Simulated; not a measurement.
# ScPt(100) (Pm-3m bulk, slab 13 Å thick): relaxation and tunnelling images

The task: relax ScPt(100) (Pm-3m bulk, slab 13 Å thick) and compute the vacuum tail of its states by energy, as an STM tip samples it.

Method: DFT PBE, scalar-relativistic, plane waves, PAW.

### Step 1. The system as given

It takes space group P4/mmm (No. 123, tetragonal). The conventional cell has a = 3.270 Å, b = 3.270 Å, c = 30.080 Å, α = 90.00°, β = 90.00°, γ = 90.00°. Sc (site symmetry 4mm) has 4 Pt at 2.83 Å as nearest neighbours. Around Pt (site symmetry 4mm) lie 8 Sc at 2.83 Å. Sc (site symmetry 4mm) has 8 Pt at 2.83 Å as nearest neighbours. Sc (site symmetry 4/mmm) has 8 Pt at 2.83 Å as nearest neighbours.

As a file:

```cif
data_structure
_symmetry_space_group_name_H-M 'P 1'
_symmetry_Int_Tables_number 1
_cell_length_a 3.2700
_cell_length_b 3.2700
_cell_length_c 30.0800
_cell_angle_alpha 90.000
_cell_angle_beta 90.000
_cell_angle_gamma 90.000
_cell_volume 321.64
loop_
_atom_site_label
_atom_site_type_symbol
_atom_site_fract_x
_atom_site_fract_y
_atom_site_fract_z
_atom_site_occupancy
Sc1 Sc 0.50000 0.50000 0.28258 1
Pt1 Pt 0.00000 0.00000 0.33693 1
Sc2 Sc 0.50000 0.50000 0.39129 1
Pt2 Pt 0.00000 0.00000 0.44564 1
Sc3 Sc 0.50000 0.50000 0.50000 1
Pt3 Pt 0.00000 0.00000 0.55436 1
Sc4 Sc 0.50000 0.50000 0.60871 1
Pt4 Pt 0.00000 0.00000 0.66307 1
Sc5 Sc 0.50000 0.50000 0.71742 1
```

Slab cut from the bulk at the bulk's listed lattice constants, lower half held.

### Step 2. Relaxing the atoms

File input.yaml:

```yaml
crystal:
  lattice:
    - [3.27, 0.0, 0.0]
    - [0.0, 3.27, 0.0]
    - [0.0, 0.0, 30.0799999736]
  atoms:
    - { symbol: Sc, position: [0.5, 0.5, 0.2825797875] }
    - { symbol: Pt, position: [0.0, 0.0, 0.3369348432] }
    - { symbol: Sc, position: [0.5, 0.5, 0.3912898886] }
    - { symbol: Pt, position: [0.0, 0.0, 0.4456449443] }
    - { symbol: Sc, position: [0.5, 0.5, 0.5] }
    - { symbol: Pt, position: [0.0, 0.0, 0.5543550557] }
    - { symbol: Sc, position: [0.5, 0.5, 0.6087101114] }
    - { symbol: Pt, position: [0.0, 0.0, 0.6630651568] }
    - { symbol: Sc, position: [0.5, 0.5, 0.7174202125] }
basis:
  ecutwfc: 420.0
  fft_grid_basis: typed
kpoints:
  mp_grid: { grid: [8, 8, 1] }
hamiltonian:
  xc: pbe
  pseudopotentials: { kind: paw }
scf:
  occupations: { method: gaussian, width: 0.1 }
output:
  forces: true
  eigenvalues: true
efield:
  axis: 3
  dipole_correction: true
  ramp_width: 0.04
relax:
  adjacent_minimum: "off"
  f_tol: 0.04
  max_steps: 40
  constraints: [{ sites: [0, 1, 2, 3] }]
```

Run with:

```console
dft run input.yaml --threads 2 --pin off --max-ram 4423MiB --backend cpu --events-out ev --progress --plain --runs-dir out
```

The log of the run (excerpt; [...] marks lines left out):

```text
Warning: RAYON_NUM_THREADS=2 ignored (pool sized by the plan → 2); use --threads N
[...]
Pseudopotentials: kind: paw
Pseudopotential: Sc, paw, valence charge 11, recommended cutoff 420 eV (normal), Sc.paw
Pseudopotential: Pt, paw, valence charge 18, recommended cutoff 420 eV (normal), Pt.paw
Functional definition: PBE
[...]
Crystal: 9 atoms, lattice volume = 321.642 Å³
Basis set: ecut = 420 eV, 6349 PW (Γ), exchange–correlation on 48×48×432 points (8 copies of the dense FFT grid, shifted against one another)
Bands: 77, of which v1, the nominal top of the filled ones, is band 64 counted from 1 (63 counted from 0)
Symmetry: 8 space group operations
k-points: 15 of 64
[...]
SCF iter   1: F=—  HF=-60779.431960 eV  |F-HF|=—  |Δ(HF+E_count)|=         —  Δρ=8.59e-3  dr2=6.71e0  ethr=1.77e-3  p=0.000 e·Å  D=1.52e-13 V/Å  ΔV_dip=-0.00 eV  dr2_dipole=5.62e-7  V_vac-E_F(+/−)=3.40/3.40 eV  ⟨swp⟩=7.6  Hψ=4329  notcnv=0
[...]
relax step   1: F+E_penalty+E_count = -60779.27152216 eV  Δ(F+E_penalty+E_count) = +0.000e0 eV  max|allowed force component| = 7.290e-1 eV/Å  Δτ_max = 0.0000 Å  (6 SCF iters, dr2 threshold 4.00e-5 eV, accepted)
[...]
relax step   4: F+E_penalty+E_count = -60779.36543566 eV  Δ(F+E_penalty+E_count) = -1.676e-3 eV  max|allowed force component| = 2.176e-2 eV/Å  Δτ_max = 0.0191 Å  (6 SCF iters, dr2 threshold 3.61e-6 eV, accepted)
[...]
Work function:   Φ+ = 3.6995 eV   Φ− = 3.8895 eV
Levels:          The Fermi level and band energies are counted from a zero that moves with the ramp; work functions are not
[...]
--- Forces (eV/Å), atoms counted from 1 ---
  atom   1  Sc     0.00000000    -0.00000000     0.39846820
  atom   2  Pt    -0.00000000     0.00000000    -0.75111597
  atom   3  Sc     0.00000000     0.00000000     0.14788071
  atom   4  Pt     0.00000000    -0.00000000     0.20002153
  atom   5  Sc     0.00000000     0.00000000     0.00463452
  atom   6  Pt     0.00000000    -0.00000000     0.02171182
  atom   7  Sc    -0.00000000    -0.00000000    -0.01468313
  atom   8  Pt     0.00000000     0.00000000     0.00826635
[...]
--- Band table (eV; the first three rows and the last of 15) ---
[...]
--- Relaxed structure (5 steps of the walk, 5 accepted, 0 SCFs on fresh bases) ---
  F+E_penalty+E_count = -60779.36543587 eV   max|allowed force component| = 2.171e-2 eV/Å
  atoms:
    - { symbol: Sc, position: [0.49999999999999994, 0.49999999999999994, 0.2825797875] }
    - { symbol: Pt, position: [0.0, 0.0, 0.33693484320000006] }
    - { symbol: Sc, position: [0.49999999999999994, 0.49999999999999994, 0.3912898886] }
    - { symbol: Pt, position: [0.0, 0.0, 0.44564494430000007] }
    - { symbol: Sc, position: [0.49999999999999994, 0.49999999999999994, 0.5024619719155152] }
    - { symbol: Pt, position: [7.139802239270108e-18, 1.5313204450785361e-33, 0.5583499732948048] }
    - { symbol: Sc, position: [0.49999999999999994, 0.49999999999999994, 0.6144828962042128] }
    - { symbol: Pt, position: [2.0513795981106934e-17, -3.5338164117196986e-34, 0.6745431952322717] }
    - { symbol: Sc, position: [0.49999999999999994, 0.49999999999999994, 0.7235155121452252] }
```

It took 2.8 min on 2 threads of Arm Neoverse N1, shared host; peak memory 0.74 GiB.

The steps of the relaxation:

| step | energy from step 1 (eV/cell) | largest force component (eV/Å) |
| --- | --- | --- |
| 1 | 0.0000 | 0.7290 |
| 2 | -0.0729 | 0.2886 |
| 3 | -0.0922 | 0.1517 |
| 4 | -0.0939 | 0.0218 |
| 5 | -0.0939 | 0.0217 |

Step 1 is the start.

The cell repeats along c, and a dipole correction in the vacuum removes the field between the copies.

Atoms 1, 2, 3, 4, counted from 1, stay fixed.

Read from this run: work function 3.70 eV (top face), 3.89 eV (bottom face); dipole along +c 0.011 e·Å per cell.

### Step 3. Densities by energy window

The windows are in eV from the zero of bias; a denser mesh resolves them.

File input.yaml:

```yaml
crystal:
  lattice:
    - [3.27, 0.0, 0.0]
    - [0.0, 3.27, 0.0]
    - [0.0, 0.0, 30.0799999736]
  atoms:
    - { symbol: Sc, position: [0.5, 0.5, 0.2825797875] }
    - { symbol: Pt, position: [0.0, 0.0, 0.3369348432] }
    - { symbol: Sc, position: [0.5, 0.5, 0.3912898886] }
    - { symbol: Pt, position: [0.0, 0.0, 0.4456449443] }
    - { symbol: Sc, position: [0.5, 0.5, 0.5024619719] }
    - { symbol: Pt, position: [0.0, 0.0, 0.5583499733] }
    - { symbol: Sc, position: [0.5, 0.5, 0.6144828962] }
    - { symbol: Pt, position: [0.0, 0.0, 0.6745431952] }
    - { symbol: Sc, position: [0.5, 0.5, 0.7235155121] }
basis:
  ecutwfc: 420.0
  fft_grid_basis: typed
kpoints:
  mp_grid: { grid: [15, 15, 1] }
hamiltonian:
  xc: pbe
  pseudopotentials: { kind: paw }
scf:
  occupations: { method: gaussian, width: 0.1 }
output:
  forces: true
  eigenvalues: true
  band_densities:
    - { e_range: [-2.0, -1.0] }
    - { e_range: [-1.0, -0.5] }
    - { e_range: [-0.5, -0.25] }
    - { e_range: [-0.25, 0.0] }
    - { e_range: [0.0, 0.25] }
    - { e_range: [0.25, 0.5] }
    - { e_range: [0.5, 1.0] }
    - { e_range: [1.0, 1.5] }
  band_residual_tolerance: 1.0e-05
  write_potential: true
  elf: true
  write_density: true
  volumetric_format: npy
efield:
  axis: 3
  dipole_correction: true
  ramp_width: 0.04
checkpoint:
  read: start.run
  write: ck
  compress: false
  write_wavefunctions: false
  write_every: 100000
```

Run with:

```console
dft run input.yaml --threads 2 --pin off --max-ram 4423MiB --backend cpu --events-out ev --progress --plain --runs-dir out
```

The log of the run:

```text
Warning: RAYON_NUM_THREADS=2 ignored (pool sized by the plan → 2); use --threads N
Engine: dft, aarch64-unknown-linux-gnu
Pseudopotentials: kind: paw
Pseudopotential: Sc, paw, valence charge 11, recommended cutoff 420 eV (normal), Sc.paw
Pseudopotential: Pt, paw, valence charge 18, recommended cutoff 420 eV (normal), Pt.paw
Functional definition: PBE
  parameter kappa = 0.804
  parameter beta = 0.06672455060314922
  exchange = pbe_x(kappa = kappa, mu = beta*pi^2/3)
  correlation = pbe_c(beta = beta)
Crystal: 9 atoms, lattice volume = 321.642 Å³
Basis set: ecut = 420 eV, 6349 PW (Γ), exchange–correlation on 48×48×432 points (8 copies of the dense FFT grid, shifted against one another)
Bands: 77, of which v1, the nominal top of the filled ones, is band 64 counted from 1 (63 counted from 0)
Symmetry: 8 space group operations
Space group: P4mm (ITA 99), of the structure as read, at distance tolerance 6.9e-5 Å
k-points: 36 of 225
Non-local potential: Sc, projectors of the file, l = 0: 3, l = 1: 2, l = 2: 3, l = 3: 1
Non-local potential: Pt, projectors of the file, l = 0: 3, l = 1: 2, l = 2: 2, l = 3: 1
PAW form: soft (Blöchl's): semilocal exchange-correlation on the pseudo side does not see the compensation charge
PAW one-centre angular grid: Sc, 590 points (default); XC on 64 Gauss nodes
PAW one-centre angular grid: Pt, 590 points (default); XC on 64 Gauss nodes
Initial density: read from a saved state, or passed on in memory by an earlier SCF of this step, an earlier step, the calling program or the single point that the run made first
Initial wavefunctions: pseudopotential atomic-orbital guess
Functional: x = pbe(κ = 0.804, μ = 0.2195149727645171), c = pbe(β = 0.06672455060314922)
iter 1 solved again at ethr=8.06e-5 eV; its pass at ethr=3.10e-3 eV (dr2=1.02e-1 eV) is discarded
SCF iter   1: F=—  HF=-60779.358614 eV  |F-HF|=—  |Δ(HF+E_count)|=         —  Δρ=1.86e-3  dr2=1.22e-1  ethr=8.06e-5  p=0.011 e·Å  D=6.30e-3 V/Å  ΔV_dip=-0.19 eV  dr2_dipole=5.89e-4  V_vac-E_F(+/−)=3.75/3.94 eV  ⟨swp⟩=2.2  Hψ=14687  notcnv=0
efield: sawtooth ramp at fractional position 0.9800 (handed on by an earlier solve), width 0.0400; the density the first Hamiltonian is built on has a dipole p = 0.011 e·Å; the dipole correction subtracts the counter field D = 6.30e-3 V/Å, which shifts the + side's vacuum level by -0.19 eV against the − side's; the planar-averaged density in the ramp window peaks in size at 3.1e-6 e/Å³
eigensolver tolerance schedule calibrated: the retry pair's looser diagonalisation under-reported the residual by θ = 0.16 (0.10/decade); ethr = c·dr2/N_el runs at the constant in force after the calibration composes with the one it found (an armed cap, an earlier calibration), c = 9.6e-2
preconditioner: auto → LDOS  [metal: Δε(μ)=0.024 eV  Ē_g=4.482 eV  σ=0.100 eV  W_gap=0.13  n_scr=74 (ndim 8)  ℏωp=15.4 eV  f_vac=0.437  D(μ)=8.64/eV (n_scr^D=64)  β→1.0]
SCF iter   2: F=—  HF=-60779.353522 eV  |F-HF|=—  |Δ(HF+E_count)|=   5.09e-3  Δρ=5.63e-4  dr2=1.10e-3  ethr=8.06e-5  p=0.011 e·Å  D=6.37e-3 V/Å  ΔV_dip=-0.19 eV  dr2_dipole=1.35e-5  V_vac-E_F(+/−)=3.69/3.89 eV  ⟨swp⟩=1.3  Hψ=2787  notcnv=0
SCF iter   3: F=—  HF=-60779.354201 eV  |F-HF|=—  |Δ(HF+E_count)|=   6.80e-4  Δρ=1.80e-4  dr2=2.28e-4  ethr=8.31e-7  p=0.011 e·Å  D=6.32e-3 V/Å  ΔV_dip=-0.19 eV  dr2_dipole=2.64e-5  V_vac-E_F(+/−)=3.70/3.89 eV  ⟨swp⟩=2.2  Hψ=4385  notcnv=0
SCF iter   4: F=—  HF=-60779.354203 eV  |F-HF|=—  |Δ(HF+E_count)|=   1.56e-6  Δρ=7.84e-5  dr2=3.56e-5  ethr=1.73e-7  p=0.011 e·Å  D=6.23e-3 V/Å  ΔV_dip=-0.19 eV  dr2_dipole=5.80e-7  V_vac-E_F(+/−)=3.70/3.89 eV  ⟨swp⟩=2.1  Hψ=4738  notcnv=0
SCF iter   5: F=—  HF=-60779.354557 eV  |F-HF|=—  |Δ(HF+E_count)|=   3.54e-4  Δρ=1.94e-5  dr2=1.58e-6  ethr=2.70e-8  p=0.011 e·Å  D=6.23e-3 V/Å  ΔV_dip=-0.19 eV  dr2_dipole=4.68e-8  V_vac-E_F(+/−)=3.70/3.89 eV  ⟨swp⟩=2.0  Hψ=4541  notcnv=0
SCF iter   6: F=—  HF=-60779.354557 eV  |F-HF|=—  |Δ(HF+E_count)|=   3.15e-8  Δρ=6.36e-6  dr2=2.37e-7  ethr=7.58e-11  p=0.011 e·Å  D=6.23e-3 V/Å  ΔV_dip=-0.19 eV  dr2_dipole=5.12e-9  V_vac-E_F(+/−)=3.70/3.89 eV  ⟨swp⟩=21.3  Hψ=24884  notcnv=0
SCF iter   7: F=-60779.354557 eV  HF=-60779.354557 eV  |F-HF|=1.89e-8  |Δ(HF+E_count)|=   7.39e-8  Δρ=2.64e-6  dr2=4.75e-8  ethr=7.58e-11  p=0.011 e·Å  D=6.22e-3 V/Å  ΔV_dip=-0.19 eV  dr2_dipole=7.28e-11  V_vac-E_F(+/−)=3.70/3.89 eV  ⟨swp⟩=13.9  Hψ=20057  notcnv=0
SCF 1 converged in 7 iterations: F = -60779.354557 eV  dr2 = 4.75e-8
NSCF: frozen V_eff on 35 k-points
efield: sawtooth ramp at fractional position 0.9800 (kept from the solve that this one continues, or follows in the run), width 0.0400; the density the first Hamiltonian is built on has a dipole p = 0.011 e·Å; the dipole correction subtracts the counter field D = 6.22e-3 V/Å, which shifts the + side's vacuum level by -0.19 eV against the − side's; the planar-averaged density in the ramp window peaks in size at 3.1e-6 e/Å³
WARN: The output density's exchange-correlation potential varies sharply where the density is thin. Do not read a vacuum level from v_tot or v_xc, or from such a field of the output density. On a cell that repeats whose density bears no net charge and no dipole along the vacuum's axis use v_es (v_loc + v_h of the components); under efield.dipole_correction with no amplitude use v_es + v_field, which holds any external_charges[].barrier, or the levels of the report's work_function block, which leave it out; under a non-zero efield.amplitude the vacuum is tilted and has no level; on a cell that repeats and bears such a dipole with no correction it is tilted too, and efield.dipole_correction with no amplitude gives each side of its ramp a level where efield: is served; in a cell that repeats whose density bears a net charge (total_charge, or a fill off its count) it is curved and has none; of a slab under crystal.periodic whose density bears no net charge use v_es, which has a level on each side, short of where the two are joined; of another it falls or rises all the way out and has none; of a slab beside external_charges read slab_vacuum_level instead, which it has where they leave it neutral. The grid or the basis barely resolves most such structure, and the values can differ between equally converged runs; as a rule a tighter scf.convergence.dr2_threshold does not remove it. Where the density itself ripples (under the LDA too) a higher basis.ecutwfc lessens it. The files hold the spikes' plane waves up to the density's cutoff. Files: v_tot_of_output_density and the like, and their columns of v_z.tsv (output.write_potential); v_xc_of_output_density and the like, and their columns of v_comp_z.tsv (output.write_potential_components). Measured: with its Gaussian average of σ = 0.25 Å subtracted twice, the exchange-correlation potential is over 0.1 eV at 1897 of the grid points where the equally averaged density (valence and model cores) is under 1e-3 e/Å³, and 1.49 eV at the most among them, at an averaged density of 1.1e-7 e/Å³. The input density's (outcome.potential() and, of a run that writes arrays, v_tot and v_xc) is over 0.1 eV, so measured, at 5 points of its own thin density, 0.163 eV at the most. See output.write_potential in the manual, Limitations
SCF converged after 7 iterations
Free energy (F): -60779.354557 eV
Harris-Foulkes:  -60779.354557 eV  (|F-HF|=1.89e-8)
Internal energy: -60779.311352 eV  (E = F + TS)
E sigma→0 (E₀):  -60779.332955 eV
Entropy (-TS):   -0.043205 eV (-4.801 meV/atom)
Fermi energy:    6.505779 eV
Dipole field:    D = 0.006215 V/Å  (p = 0.011048 e·Å, saw-weighted, corrected)
Work function:   Φ+ = 3.7022 eV   Φ− = 3.8891 eV
Levels:          The Fermi level and band energies are counted from a zero that moves with the ramp; work functions are not
--- Per-component energies (eV) ---
  E_band       = -2778.352887
  E_kinetic    = 3860.849006
  E_local      = -191456.400164  (includes V_loc(G=0)·N_el)
  E_nonlocal   = 1203.893634
  E_hartree    = 93606.904837
  E_xc         = -1574.476512
  E_vxc        = -1864.368031  (∫ρ·V_xc dr)
  E_paw        = -42592.331968  (= ΣΔE_a)
  E_vpaw       = -1736.110200  (= ΣTr[D̂ρ^β])
  E_aug_tail   = 0.000801  (compensation charges beyond the density's cutoff)
  E_efield     = 0.000034  (sawtooth field / dipole correction)
  E_vefield    = -0.081470  (∫n·V_field dr)
  E_ewald      = 76172.248979
  E_smearing   = -0.043205  (= −TS)
  E_closure    = 0.000000  (closes the sum)
  Σ components = -60779.354557   (vs F -60779.354557, Δ=0.00e0)
--- Forces (eV/Å), atoms counted from 1 ---
  atom   1  Sc     0.00000000     0.00000000     0.53917290
  atom   2  Pt    -0.00000000     0.00000000    -0.81199485
  atom   3  Sc     0.00000000     0.00000000     0.12890032
  atom   4  Pt     0.00000000     0.00000000     0.18467276
  atom   5  Sc     0.00000000     0.00000000     0.00875819
  atom   6  Pt     0.00000000     0.00000000     0.04978895
  atom   7  Sc    -0.00000000     0.00000000    -0.02405930
  atom   8  Pt     0.00000000    -0.00000000     0.07160481
  atom   9  Sc    -0.00000000    -0.00000000    -0.14681402
  max |Σ_I F_I| component: 2.98e-5 eV/Å
--- Band table (eV; the first three rows and the last of 36) ---
  k-point 0: bands = ["-92.1858", "-92.1738", "-92.0598", "-92.0186", "-46.4276", "-46.4235", "-46.3767", "-46.3767", "-46.3557", "-46.3557", "-46.2798", "-46.2668", "-46.2668", "-46.2333", "-46.2268", "-46.2268", "-43.8887", "-43.7499", "-43.4628", "-43.4139", "-43.2569", "-22.5837", "-22.4833", "-22.3681", "-22.3681", "-22.2347", "-22.2347", "-22.1207", "-22.0333", "-21.9800", "-21.9800", "-21.9373", "-21.9373", "-21.9005", "-21.7880", "-21.7880", "-1.2658", "-0.8118", "-0.1238", "0.5917", "1.4711", "1.5519", "1.5557", "1.8118", "1.8360", "2.0851", "2.2750", "2.8174", "3.1594", "3.3857", "3.3857", "3.4509", "3.4509", "3.5607", "3.5607", "3.6627", "3.6627", "3.7617", "3.7974", "3.9795", "4.1180", "5.7452", "6.3020", "6.3299", "6.4817", "6.7067", "6.9296", "7.3253", "7.3831", "7.7246", "7.7957", "7.7957", "7.8297", "7.9655", "7.9655", "8.0219", "8.4222"]
  k-point 1: bands = ["-92.1857", "-92.1737", "-92.0598", "-92.0186", "-46.4273", "-46.4232", "-46.3785", "-46.3766", "-46.3575", "-46.3556", "-46.2795", "-46.2685", "-46.2667", "-46.2330", "-46.2286", "-46.2267", "-43.8879", "-43.7490", "-43.4619", "-43.4130", "-43.2560", "-22.5826", "-22.4821", "-22.3772", "-22.3674", "-22.2440", "-22.2340", "-22.1192", "-22.0323", "-21.9893", "-21.9792", "-21.9468", "-21.9365", "-21.8994", "-21.7977", "-21.7872", "-1.1862", "-0.7371", "-0.0587", "0.6441", "1.5125", "1.5882", "1.5951", "1.8447", "1.8717", "2.1126", "2.3034", "2.7806", "2.9227", "3.3593", "3.4320", "3.4647", "3.5210", "3.5379", "3.6294", "3.6462", "3.6852", "3.7306", "3.7833", "3.9464", "4.0511", "5.7427", "6.3048", "6.4101", "6.5494", "6.7135", "6.9765", "7.3114", "7.4040", "7.7289", "7.8035", "7.8357", "7.8850", "7.9801", "8.0001", "8.0110", "8.3710"]
  k-point 2: bands = ["-92.1856", "-92.1736", "-92.0597", "-92.0185", "-46.4265", "-46.4223", "-46.3837", "-46.3762", "-46.3625", "-46.3552", "-46.2787", "-46.2734", "-46.2663", "-46.2334", "-46.2323", "-46.2264", "-43.8855", "-43.7465", "-43.4595", "-43.4107", "-43.2536", "-22.5794", "-22.4784", "-22.4026", "-22.3653", "-22.2702", "-22.2321", "-22.1149", "-22.0296", "-22.0156", "-21.9770", "-21.9734", "-21.9343", "-21.8966", "-21.8250", "-21.7850", "-0.9529", "-0.5201", "0.1248", "0.7798", "1.6134", "1.6984", "1.7167", "1.9319", "1.9850", "2.1988", "2.3842", "2.6145", "2.6916", "3.2857", "3.3760", "3.4414", "3.4686", "3.5572", "3.5737", "3.6002", "3.6497", "3.7541", "3.8561", "3.9002", "4.0720", "5.7478", "6.3141", "6.6070", "6.7108", "6.7630", "7.1044", "7.2882", "7.4445", "7.6814", "7.7666", "7.9338", "7.9519", "8.0374", "8.1064", "8.1309", "8.2471"]
  k-point 35: bands = ["-92.1841", "-92.1722", "-92.0582", "-92.0170", "-46.4173", "-46.4127", "-46.4103", "-46.4102", "-46.3891", "-46.3890", "-46.3001", "-46.3000", "-46.2701", "-46.2601", "-46.2600", "-46.2243", "-43.8538", "-43.7160", "-43.4272", "-43.3792", "-43.2220", "-22.5460", "-22.5458", "-22.5410", "-22.4398", "-22.4170", "-22.4167", "-22.1637", "-22.1634", "-22.1231", "-22.1228", "-22.0704", "-21.9897", "-21.9781", "-21.9778", "-21.8578", "1.3989", "1.4247", "1.5754", "1.8561", "2.0052", "2.1271", "2.2862", "2.2976", "2.3822", "2.3895", "2.4790", "2.4795", "2.5917", "2.6027", "2.9095", "4.0275", "4.7265", "4.7523", "4.8396", "4.9023", "5.0360", "5.1549", "5.2273", "5.4398", "5.5302", "5.6516", "5.6752", "5.7774", "6.0038", "6.0643", "6.2261", "6.6278", "6.6410", "8.1979", "8.2429", "8.2510", "8.3009", "8.3134", "8.3164", "8.8418", "9.3377"]
--- Band densities, each state counted as filled ---
  window                                       electrons  max residual (eV)  cut levels
  e_range: [-2, -1]                             2.702222             2.4e-9           0
  e_range: [-1, -0.5]                           2.782222             3.5e-9           0
  e_range: [-0.5, -0.25]                        1.173333             3.4e-9           0
  e_range: [-0.25, 0]                           2.017778             5.4e-9           0
  e_range: [0, 0.25]                            2.426667             3.4e-6           0
  e_range: [0.25, 0.5]                          2.675556             3.5e-6           0
  e_range: [0.5, 1]                             7.235556             3.7e-6           0
  e_range: [1, 1.5]                             8.480000             3.7e-6           0
```

Wall time 4 min (2 threads of Arm Neoverse N1, shared host); peak memory 1.2 GiB.

From the log: work function 3.70 eV (top face), 3.89 eV (bottom face); dipole along +c 0.011 e·Å per cell.

band_densities.tsv:

```
# window	n_electrons	max_residual_ev	n_cut_levels
# fermi_ev = 6.505779
# range_zeros_ev = 6.505779
# range_zeros_ev: from where a range's energies are measured, in spin up and in spin down where the run solves two channels
e_range_-2_-1	2.702222	2.372e-9	0
e_range_-1_-0.5	2.782222	3.485e-9	0
e_range_-0.5_-0.25	1.173333	3.352e-9	0
e_range_-0.25_0	2.017778	5.403e-9	0
e_range_0_0.25	2.426667	3.361e-6	0
e_range_0.25_0.5	2.675556	3.450e-6	0
e_range_0.5_1	7.235556	3.734e-6	0
e_range_1_1.5	8.480000	3.653e-6	0
```

(Continued in part 2 of 2.)
